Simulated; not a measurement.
# CH₆ClNSn: one molecule under many settings, part 2 of 2

Gaussian basis; the settings change from run to run. Earlier steps stand in the parts before.

## (8) SVWN5/ANO-RCC-VTZP

Options: charge -1, multiplicity 2, atoms shaken by 0.03 Å.

File in.yaml:

```yaml
crystal:
  periodic: [false, false, false]
  atoms:
    - {symbol: C, position_ang: [-0.917470, 1.281420, 0.029002]}
    - {symbol: Sn, position_ang: [-0.013724, -0.534085, -0.618462]}
    - {symbol: N, position_ang: [1.374849, -1.127719, 0.758101]}
    - {symbol: Cl, position_ang: [-1.690761, -2.102748, -0.561559]}
    - {symbol: H, position_ang: [-1.764819, 1.516375, -0.531132]}
    - {symbol: H, position_ang: [-1.177911, 1.199979, 1.162674]}
    - {symbol: H, position_ang: [-0.215510, 2.118034, -0.019549]}
    - {symbol: H, position_ang: [0.658943, -0.556263, -2.138186]}
    - {symbol: H, position_ang: [1.551414, -0.521207, 1.478534]}
    - {symbol: H, position_ang: [2.246729, -1.408946, 0.325640]}
basis:
  gaussian: {orbitals: ANO-RCC-VTZP}
total_charge: -1
magnetization: {spin_polarized: true, initial_magnetization: 1}
hamiltonian: {xc: {name: SVWN5}}
output: {forces: true}
```

On the command line:

```
$ dft run in.yaml --threads 4 --pin off --events-out ev --progress --plain --max-ram 10444MiB
```

The log of the run:

```text
Functional definition: SVWN5
  name "SVWN5"
  cite "Dirac, Proc. Camb. Phil. Soc. 26, 376 (1930) doi:10.1017/S0305004100016108"
  cite "Slater, Phys. Rev. 81, 385 (1951) doi:10.1103/PhysRev.81.385"
  cite "Vosko, Wilk & Nusair, Can. J. Phys. 58, 1200 (1980) doi:10.1139/p80-159"
  exchange = slater_x
  correlation = vwn5_c
1773 factors; their error is unknown
mean field evaluation 1: about -183019.8212 eV, gradient 5.8e1 eV
mean field evaluation 2: about -182941.7173 eV, gradient 1.2e2 eV
mean field evaluation 4: about -183032.9027 eV, gradient 1.6e1 eV
mean field evaluation 8: about -183034.1686 eV, gradient 3.9e-1 eV
mean field evaluation 16: about -183034.1347 eV, gradient 4.6e-3 eV
mean field evaluation 32: about -183033.1696 eV, gradient 3.8e0 eV
mean field -183034.13471134 eV, -6726.3803856491 hartree, gradient 3.8e-6 eV, S^2 0.750256; 9 other end points of the search recorded, 0 dependent functions left out
the calculation of the forces begins
reference -183034.13475981 eV, -6726.3803874306 hartree; 44, 43 occupied and 202, 203 virtual orbitals, 1773 factors
Total energy: -183034.13475981 eV, -6726.3803874306 hartree
Relativity: scalar
Atom 0 at    -0.917470     1.281420     0.029002 Å, force     1.140969    -0.447543     2.727961 eV/Å
Atom 1 at    -0.013724    -0.534085    -0.618462 Å, force     0.879115     1.070441     1.761102 eV/Å
Atom 2 at     1.374849    -1.127719     0.758101 Å, force    -1.217360    -2.278738    -2.747896 eV/Å
Atom 3 at    -1.690761    -2.102748    -0.561559 Å, force    -0.945575    -0.921888    -0.153645 eV/Å
Atom 4 at    -1.764819     1.516375    -0.531132 Å, force    -1.929747     0.449191    -1.106775 eV/Å
Atom 5 at    -1.177911     1.199979     1.162674 Å, force     0.244690    -0.109347    -1.651995 eV/Å
Atom 6 at    -0.215510     2.118034    -0.019549 Å, force     0.407737     0.195333    -0.167371 eV/Å
Atom 7 at     0.658943    -0.556263    -2.138186 Å, force     0.261626    -0.133357    -1.100306 eV/Å
Atom 8 at     1.551414    -0.521207     1.478534 Å, force     0.534706     2.351375     2.605059 eV/Å
Atom 9 at     2.246729    -1.408946     0.325640 Å, force     0.623839    -0.175468    -0.166134 eV/Å
Dipole moment:    -0.196158    -0.446519    -1.014008 e Å
```

Run time: 17 s. Hardware: 4 threads of Arm Neoverse V1, shared host; peak memory 0.87 GiB.

Largest force 3.772 eV/Å, ⟨S²⟩ 0.750.

## (9) BHLYP/def2-TZVPP

Set apart from the defaults: D3(BJ) with three-body dispersion, relativity set to none.

File in.yaml:

```yaml
crystal:
  periodic: [false, false, false]
  atoms:
    - {symbol: C, position_ang: [-0.898965, 1.310841, 0.082739]}
    - {symbol: Sn, position_ang: [0.011866, -0.489428, -0.579990]}
    - {symbol: N, position_ang: [1.392085, -1.114053, 0.734483]}
    - {symbol: Cl, position_ang: [-1.698869, -2.092333, -0.549499]}
    - {symbol: H, position_ang: [-1.768857, 1.525878, -0.536867]}
    - {symbol: H, position_ang: [-1.221365, 1.182037, 1.116060]}
    - {symbol: H, position_ang: [-0.192625, 2.139135, 0.021121]}
    - {symbol: H, position_ang: [0.626983, -0.551357, -2.169159]}
    - {symbol: H, position_ang: [1.566691, -0.513497, 1.526081]}
    - {symbol: H, position_ang: [2.266056, -1.448322, 0.358034]}
basis:
  gaussian: {orbitals: def2-TZVPP}
hamiltonian: {xc: {name: BHLYP}, dispersion: d3bjatm, pseudopotentials: {relativity: none}}
```

Same command.

The log of the run:

```text
Functional definition: BHLYP
  name "BHLYP"
  cite "Becke, J. Chem. Phys. 98, 1372 (1993) doi:10.1063/1.464304"
  cite "Becke, Phys. Rev. A 38, 3098 (1988) doi:10.1103/PhysRevA.38.3098"
  cite "Lee, Yang & Parr, Phys. Rev. B 37, 785 (1988) doi:10.1103/PhysRevB.37.785"
  parameter a = 0.5
  exchange = (1 - a)*b88_x + a*exact_x
  correlation = lyp_c
1572 factors; their error is unknown
mean field evaluation 1: about -20969.6619 eV, gradient 6.5e1 eV
mean field evaluation 2: about -20966.9811 eV, gradient 7.1e1 eV
mean field evaluation 4: about -20978.2105 eV, gradient 3.1e0 eV
mean field evaluation 8: about -20978.2316 eV, gradient 3.1e-2 eV
mean field evaluation 16: about -20978.4547 eV, gradient 1.3e-4 eV
mean field -20978.45472062 eV, -770.9439912753 hartree, gradient 6.4e-5 eV, S^2 0.000000; 0 other end points of the search recorded, 0 dependent functions left out
reference -20978.45491633 eV, -770.9439984677 hartree; 29, 29 occupied and 209, 209 virtual orbitals, 1572 factors
Total energy: -20978.79633529 eV, -770.9565453831 hartree
```

It took 3.6 s on 4 threads of Arm Neoverse V1, shared host; peak memory 0.48 GiB.

## (10) The runs in one table

| level | charge | multiplicity | geometry | functions | energy (eV) | time |
| --- | --- | --- | --- | --- | --- | --- |
| r2SCAN50/def2-SVP | 0 | 1 | relaxed | 102 | -20971.969 | 9 s |
| B2PLYP/def2-mTZVP | 0 | 3 | shaken | 114 | -20961.497 | 13 s |
| B2GP-PLYP/ANO-RCC-VTZP | 0 | 1 | relaxed | 246 | -183232.885 | 41 s |
| B2GP-PLYP/def2-SVPD | 0 | 1 | relaxed | 147 | -20956.636 | 3.4 s |
| rPW86-PBE/def2-SVPD | 0 | 1 | relaxed | 147 | -20996.650 | 4.4 s |
| wB97M-V/def2-TZVPP | 0 | 1 | shaken | 238 | -21011.617 | 12 s |
| SVWN5/ANO-RCC-VTZP | -1 | 2 | shaken | 246 | -183034.135 | 17 s |
| BHLYP/def2-TZVPP | 0 | 1 | relaxed | 238 | -20978.796 | 3.6 s |

## (11) Summary of results

The summary covers parts 1 to 2.

| quantity | value |
| --- | --- |
| runs | 8 |
| quickest | B2GP-PLYP/def2-SVPD, 3.4 s |
| slowest | B2GP-PLYP/ANO-RCC-VTZP, 41 s |
| spread of total energies, same state and geometry | 162276.2 eV |
| dipole, same state and geometry | 3.87 to 4.19 D |

B2GP-PLYP/ANO-RCC-VTZP took 12 times as long as B2GP-PLYP/def2-SVPD. The jobs differ in tasks and options as well as level. The totals spread over 162276 eV; they can't be compared across methods or bases. Some of these runs are scalar-relativistic and others not, which shifts the totals of all-electron atoms past neon by eV; core potentials, where a basis has them, take the core out of the total altogether. At the PBE0-D4/def2-TZVP geometry and in the same state, runs without warnings or point charges leave forces up to 1.05 eV/Å (rPW86-PBE/def2-SVPD), against 7.8 eV/Å where the atoms were moved. At that geometry and state the dipole changes by 8 % between the lowest and highest value.
